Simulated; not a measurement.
# C4H12FN2Sc: a spread of methods and bases, part 2 of 2

Gaussian basis; the settings change from run to run. Earlier steps stand in the parts before.

## (5) wB97X/def2-mTZVP

Input file in.yaml:

```yaml
crystal:
  periodic: [false, false, false]
  atoms:
    - {symbol: C, position_ang: [1.700147, -0.560666, -2.527978]}
    - {symbol: N, position_ang: [1.128111, -0.587560, -1.201868]}
    - {symbol: C, position_ang: [1.759544, -1.583556, -0.377583]}
    - {symbol: Sc, position_ang: [-0.343581, 0.672037, -0.759320]}
    - {symbol: F, position_ang: [-0.945198, 1.842161, -2.084942]}
    - {symbol: N, position_ang: [-1.205688, 0.740554, 1.029645]}
    - {symbol: C, position_ang: [-2.277650, 1.681771, 1.256649]}
    - {symbol: C, position_ang: [-0.927670, -0.033549, 2.210163]}
    - {symbol: H, position_ang: [1.215131, 0.199031, -3.150838]}
    - {symbol: H, position_ang: [2.776561, -0.329647, -2.507274]}
    - {symbol: H, position_ang: [1.589282, -1.527264, -3.043596]}
    - {symbol: H, position_ang: [1.323100, -1.602388, 0.625635]}
    - {symbol: H, position_ang: [2.839000, -1.398719, -0.261299]}
    - {symbol: H, position_ang: [1.652635, -2.595269, -0.799442]}
    - {symbol: H, position_ang: [-3.214194, 1.177856, 1.542005]}
    - {symbol: H, position_ang: [-2.484277, 2.268453, 0.354736]}
    - {symbol: H, position_ang: [-2.037384, 2.392673, 2.062470]}
    - {symbol: H, position_ang: [-0.114052, -0.744054, 2.035555]}
    - {symbol: H, position_ang: [-0.629753, 0.602187, 3.058718]}
    - {symbol: H, position_ang: [-1.804082, -0.614041, 2.538565]}
basis:
  gaussian: {orbitals: def2-mTZVP}
hamiltonian: {xc: {name: wB97X}}
output: {forces: true}
```

Launch:

```sh
$ dft run in.yaml --threads 4 --pin off --events-out ev --progress --plain --max-ram 66560MiB --backend cpu
```

Log, cut to the lines that bear on the results:

```text
Functional definition: wB97X
  name "wB97X"
  cite "Chai & Head-Gordon, J. Chem. Phys. 128, 084106 (2008) doi:10.1063/1.2834918"
  cite "Becke, J. Chem. Phys. 107, 8554 (1997) doi:10.1063/1.475007"
[...]
  # The coefficients of nought are those of the uniform gas.
[...]
      + exact_x_lr(omega)
[...]
      + integral(e_c_pw_opposite_spin*poly(b97_u_opposite, 1, cos1, cos2, cos3, cos4))
2042 factors; integrals over basis functions are off by at most 1.3e-3 eV
552 factors; integrals over basis functions are off by at most 5.4e-6 eV
[...]
mean field -30744.79272523 eV, -1129.8502930832 hartree, gradient 5.1e-5 eV, S^2 0.000000; 0 other end points of the search recorded, 0 dependent functions left out
[...]
reference -30744.79267399 eV, -1129.8502912002 hartree; 40, 40 occupied and 162, 162 virtual orbitals, 2042 factors
Total energy: -30744.79267399 eV, -1129.8502912002 hartree
[...]
Atom 10 at     1.589282    -1.527264    -3.043596 Å, force    -0.000141     0.043506     0.017306 eV/Å
Atom 11 at     1.323100    -1.602388     0.625635 Å, force     0.008916    -0.005801    -0.005728 eV/Å
Atom 12 at     2.839000    -1.398719    -0.261299 Å, force    -0.047752    -0.004240     0.001599 eV/Å
Atom 13 at     1.652635    -2.595269    -0.799442 Å, force    -0.000443     0.042315     0.023742 eV/Å
Atom 14 at    -3.214194     1.177856     1.542005 Å, force     0.036766     0.022595    -0.018429 eV/Å
Atom 15 at    -2.484277     2.268453     0.354736 Å, force    -0.007118    -0.000716     0.018377 eV/Å
Atom 16 at    -2.037384     2.392673     2.062470 Å, force    -0.009036    -0.024846    -0.038490 eV/Å
Atom 17 at    -0.114052    -0.744054     2.035555 Å, force    -0.007492     0.002432     0.009163 eV/Å
Atom 18 at    -0.629753     0.602187     3.058718 Å, force    -0.005822    -0.029876    -0.037801 eV/Å
Atom 19 at    -1.804082    -0.614041     2.538565 Å, force     0.040368     0.018942    -0.017913 eV/Å
Dipole moment:     0.136003    -0.262998     0.298765 e Å
```

Wall time 12 s (4 threads of AMD EPYC 7R13, shared host); peak memory 0.95 GiB.

Largest force 0.305 eV/Å, dipole 2.02 D.

## (6) BLYP/def2-TZVP

Options: D4 dispersion, relativity set to none.

Edit in.yaml of step 5 so:

```diff
@@ -24,4 +24,3 @@
 basis:
-  gaussian: {orbitals: def2-mTZVP}
-hamiltonian: {xc: {name: wB97X}}
-output: {forces: true}
+  gaussian: {orbitals: def2-TZVP}
+hamiltonian: {xc: {name: BLYP}, dispersion: d4, pseudopotentials: {relativity: none}}
```

Launch:

```sh
$ dft run in.yaml --threads 4 --pin off --events-out ev --progress --plain --max-ram 66560MiB --backend cuda --devices 0, --max-vram 37GiB
```

Log:

```text
Functional definition: BLYP
  name "BLYP"
  cite "Becke, Phys. Rev. A 38, 3098 (1988) doi:10.1103/PhysRevA.38.3098"
  cite "Lee, Yang & Parr, Phys. Rev. B 37, 785 (1988) doi:10.1103/PhysRevB.37.785"
  parameter beta = 0.0042
  parameter a = 0.04918
  parameter b = 0.132
  parameter c = 0.2533
  parameter d = 0.349
  exchange = b88_x(beta = beta)
  correlation = lyp_c(a = a, b = b, c = c, d = d)
2162 factors; their error is unknown
mean field evaluation 1: about -30709.3775 eV, gradient 1.3e2 eV
mean field evaluation 2: about -30243.5076 eV, gradient 4.9e2 eV
mean field evaluation 4: about -30733.7586 eV, gradient 7.4e1 eV
mean field evaluation 8: about -30745.2062 eV, gradient 7.3e-1 eV
mean field evaluation 16: about -30745.1267 eV, gradient 2.7e-3 eV
mean field -30745.12669168 eV, -1129.8625661237 hartree, gradient 6.2e-5 eV, S^2 0.000000; 0 other end points of the search recorded, 0 dependent functions left out
reference -30745.12723944 eV, -1129.8625862536 hartree; 40, 40 occupied and 294, 294 virtual orbitals, 2162 factors
Total energy: -30746.07679129 eV, -1129.8974816404 hartree
```

Run time: 3.3 s. Hardware: 1 × H100 (card shared with other runs) with 4 threads of AMD EPYC 7R13, shared host; peak host memory 0.85 GiB.

## (7) PBEsol/def2-TZVPP

Options: high accuracy.

Edit in.yaml of step 6 so:

```diff
@@ -24,3 +24,4 @@
 basis:
-  gaussian: {orbitals: def2-TZVP}
-hamiltonian: {xc: {name: BLYP}, dispersion: d4, pseudopotentials: {relativity: none}}
+  gaussian: {orbitals: def2-TZVPP}
+hamiltonian: {xc: {name: PBEsol}}
+accuracy: high
```

Same command.

Log:

```text
Functional definition: PBEsol
  name "PBEsol"
  cite "Perdew et al., Phys. Rev. Lett. 100, 136406 (2008) doi:10.1103/PhysRevLett.100.136406"
  cite "Perdew, Burke & Ernzerhof, Phys. Rev. Lett. 77, 3865 (1996) doi:10.1103/PhysRevLett.77.3865"
  parent pbesol
  exchange = pbesol_x
  correlation = pbesol_c
8271 factors; integrals over basis functions are off by at most 1.9e-7 eV
mean field evaluation 1: about -30635.9053 eV, gradient 1.2e2 eV
mean field evaluation 2: about -30241.1812 eV, gradient 4.6e2 eV
mean field evaluation 4: about -30658.4758 eV, gradient 6.5e1 eV
mean field evaluation 8: about -30667.3611 eV, gradient 1.1e0 eV
mean field evaluation 16: about -30667.3661 eV, gradient 9.0e-4 eV
mean field -30667.36614950 eV, -1127.0049189069 hartree, gradient 4.9e-8 eV, S^2 0.000000; 0 other end points of the search recorded, 0 dependent functions left out
reference -30667.36615599 eV, -1127.0049191451 hartree; 40, 40 occupied and 409, 409 virtual orbitals, 8271 factors
Total energy: -30667.36615599 eV, -1127.0049191451 hartree
```

Wall time 13 s (1 × H100 (card shared with other runs) with 4 threads of AMD EPYC 7R13, shared host); peak host memory 1.9 GiB.

## (8) SVWN5/def2-TZVPD

Edit in.yaml of step 7 so:

```diff
@@ -24,4 +24,4 @@
 basis:
-  gaussian: {orbitals: def2-TZVPP}
-hamiltonian: {xc: {name: PBEsol}}
-accuracy: high
+  gaussian: {orbitals: def2-TZVPD}
+hamiltonian: {xc: {name: SVWN5}}
+output: {forces: true}
```

Launched as before.

Log, cut to the lines that bear on the results:

```text
Functional definition: SVWN5
  name "SVWN5"
  cite "Dirac, Proc. Camb. Phil. Soc. 26, 376 (1930) doi:10.1017/S0305004100016108"
  cite "Slater, Phys. Rev. 81, 385 (1951) doi:10.1103/PhysRev.81.385"
  cite "Vosko, Wilk & Nusair, Can. J. Phys. 58, 1200 (1980) doi:10.1139/p80-159"
[...]
2334 factors; their error is unknown
[...]
mean field -30613.70308754 eV, -1125.0328377540 hartree, gradient 1.5e-5 eV, S^2 0.000000; 0 other end points of the search recorded, 0 dependent functions left out
[...]
reference -30613.70315824 eV, -1125.0328403521 hartree; 40, 40 occupied and 378, 378 virtual orbitals, 2334 factors
Total energy: -30613.70315824 eV, -1125.0328403521 hartree
Atom 0 at     1.700147    -0.560666    -2.527978 Å, force    -0.277616     0.020874     0.563478 eV/Å
Atom 1 at     1.128111    -0.587560    -1.201868 Å, force     0.123238    -0.094530    -0.055193 eV/Å
[...]
Atom 10 at     1.589282    -1.527264    -3.043596 Å, force    -0.032992    -0.293561    -0.124005 eV/Å
Atom 11 at     1.323100    -1.602388     0.625635 Å, force    -0.161565     0.008865     0.337673 eV/Å
Atom 12 at     2.839000    -1.398719    -0.261299 Å, force     0.313613     0.067360     0.011042 eV/Å
Atom 13 at     1.652635    -2.595269    -0.799442 Å, force    -0.033588    -0.283372    -0.145572 eV/Å
Atom 14 at    -3.214194     1.177856     1.542005 Å, force    -0.255942    -0.168241     0.093011 eV/Å
Atom 15 at    -2.484277     2.268453     0.354736 Å, force    -0.044901     0.164564    -0.281932 eV/Å
Atom 16 at    -2.037384     2.392673     2.062470 Å, force     0.087749     0.186524     0.245462 eV/Å
Atom 17 at    -0.114052    -0.744054     2.035555 Å, force     0.279182    -0.236815    -0.079032 eV/Å
Atom 18 at    -0.629753     0.602187     3.058718 Å, force     0.073732     0.204037     0.235699 eV/Å
Atom 19 at    -1.804082    -0.614041     2.538565 Å, force    -0.270443    -0.151268     0.083154 eV/Å
Dipole moment:     0.141475    -0.273917     0.310984 e Å
```

It took 3.7 s on 1 × H100 (card shared with other runs) with 4 threads of AMD EPYC 7R13, shared host; peak host memory 0.91 GiB.

Largest force 0.639 eV/Å, dipole 2.10 D.

## (9) r2SCAN50/def2-SVP

This run has atoms shaken by 0.03 Å, finite nuclei, a point charge of -1.00 e beside it.

Input file in.yaml:

```yaml
crystal:
  periodic: [false, false, false]
  atoms:
    - {symbol: C, position_ang: [1.707157, -0.598621, -2.527727]}
    - {symbol: N, position_ang: [1.121039, -0.571537, -1.196909]}
    - {symbol: C, position_ang: [1.801991, -1.606465, -0.315924]}
    - {symbol: Sc, position_ang: [-0.301981, 0.680188, -0.741220]}
    - {symbol: F, position_ang: [-0.953053, 1.819472, -2.097975]}
    - {symbol: N, position_ang: [-1.234462, 0.746044, 1.023802]}
    - {symbol: C, position_ang: [-2.312490, 1.709740, 1.262508]}
    - {symbol: C, position_ang: [-0.916821, 0.011803, 2.180170]}
    - {symbol: H, position_ang: [1.256956, 0.243386, -3.106551]}
    - {symbol: H, position_ang: [2.754859, -0.287093, -2.524335]}
    - {symbol: H, position_ang: [1.606046, -1.577205, -3.016110]}
    - {symbol: H, position_ang: [1.344489, -1.660670, 0.623337]}
    - {symbol: H, position_ang: [2.809990, -1.427570, -0.229679]}
    - {symbol: H, position_ang: [1.650471, -2.593251, -0.816179]}
    - {symbol: H, position_ang: [-3.219725, 1.178061, 1.531555]}
    - {symbol: H, position_ang: [-2.483836, 2.285201, 0.374197]}
    - {symbol: H, position_ang: [-2.014275, 2.369816, 2.087397]}
    - {symbol: H, position_ang: [-0.146597, -0.723768, 1.991513]}
    - {symbol: H, position_ang: [-0.630010, 0.624023, 3.012772]}
    - {symbol: H, position_ang: [-1.789027, -0.577166, 2.479129]}
basis:
  gaussian: {orbitals: def2-SVP, nuclear_model: gaussian, point_charges: [{charge: -1.00, position_ang: [7.370, 0.088, 0.934]}]}
hamiltonian: {xc: {name: r2SCAN50}}
output: {forces: true}
```

Launch:

```sh
$ dft run in.yaml --threads 4 --pin off --events-out ev --progress --plain --max-ram 66560MiB --backend cpu
```

Log, cut to the lines that bear on the results:

```text
Functional definition: r2SCAN50
  name "r2SCAN50"
  cite "Bursch, Neugebauer, Ehlert & Grimme, J. Chem. Phys. 156, 134105 (2022) doi:10.1063/5.0086040"
  cite "Furness, Kaplan, Ning, Perdew & Sun, J. Phys. Chem. Lett. 11, 8208 (2020) doi:10.1021/acs.jpclett.0c02405"
  cite "Furness, Kaplan, Ning, Perdew & Sun, J. Phys. Chem. Lett. 11, 9248 (2020) doi:10.1021/acs.jpclett.0c03077"
  parent r2scan
[...]
1962 factors; integrals over basis functions are off by at most 1.5e-3 eV
[...]
mean field -30724.46212257 eV, -1129.1031572160 hartree, gradient 1.2e-5 eV, S^2 0.000000; 0 other end points of the search recorded, 0 dependent functions left out
[...]
reference -30724.46214489 eV, -1129.1031580363 hartree; 40, 40 occupied and 149, 149 virtual orbitals, 1962 factors
Total energy: -30724.46214489 eV, -1129.1031580363 hartree
[...]
Atom 10 at     1.606046    -1.577205    -3.016110 Å, force    -0.064490     0.221826    -0.163010 eV/Å
Atom 11 at     1.344489    -1.660670     0.623337 Å, force    -0.705752     0.045445     1.657270 eV/Å
Atom 12 at     2.809990    -1.427570    -0.229679 Å, force     2.700780     0.568092     0.299302 eV/Å
Atom 13 at     1.650471    -2.593251    -0.816179 Å, force     0.267995     0.451686     0.454327 eV/Å
Atom 14 at    -3.219725     1.178061     1.531555 Å, force    -0.512063     0.029338     0.190294 eV/Å
Atom 15 at    -2.483836     2.285201     0.374197 Å, force    -0.242523     0.515851    -0.541654 eV/Å
Atom 16 at    -2.014275     2.369816     2.087397 Å, force    -0.324903     0.181662    -0.029259 eV/Å
Atom 17 at    -0.146597    -0.723768     1.991513 Å, force     0.510963    -0.128503    -0.016067 eV/Å
Atom 18 at    -0.630010     0.624023     3.012772 Å, force     0.349004     0.503860     0.774378 eV/Å
Atom 19 at    -1.789027    -0.577166     2.479129 Å, force    -0.178314    -0.162312     0.468785 eV/Å
Dipole moment:     0.491049    -0.309521     0.344382 e Å
```

Run time: 7.5 s. Hardware: 4 threads of AMD EPYC 7R13, shared host; peak memory 0.68 GiB.

Largest force 4.998 eV/Å, dipole 3.24 D.

## (10) The runs in one table

```
            level  charge  multiplicity              geometry  functions  energy (eV)   time
 PBEsol/def2-TZVP       0             1                scaled        334   -30650.200   10 s
    PBE0-DH/6-31G       0             1                shaken        116   -30698.048   17 s
   PBE/def2-TZVPD       0             1               relaxed        418   -30730.137   15 s
 wB97X/def2-mTZVP       0             1               relaxed        202   -30744.793   12 s
   BLYP/def2-TZVP       0             1               relaxed        334   -30746.077  3.3 s
PBEsol/def2-TZVPP       0             1               relaxed        449   -30667.366   13 s
 SVWN5/def2-TZVPD       0             1               relaxed        418   -30613.703  3.7 s
r2SCAN50/def2-SVP       0             1  shaken, point charge        189   -30724.462  7.5 s
```

## (11) Summary of results

The summary covers parts 1 to 2.

```
                                         quantity                  value
                                             runs                      8
                                         quickest  BLYP/def2-TZVP, 3.3 s
                                          slowest    PBE0-DH/6-31G, 17 s
spread of total energies, same state and geometry               132.4 eV
                  dipole, same state and geometry         2.00 to 2.10 D
```

PBE0-DH/6-31G took 5 times as long as BLYP/def2-TZVP. The jobs differ in tasks and options as well as level. The totals spread over 132 eV; they can't be compared across methods or bases. At the PBE0-D4/def2-TZVP geometry and in the same state, the sound runs without point charges leave forces up to 0.64 eV/Å (SVWN5/def2-TZVPD), against 39.2 eV/Å where the atoms were moved. At that geometry and state the dipole changes by 5 % between the lowest and highest value.
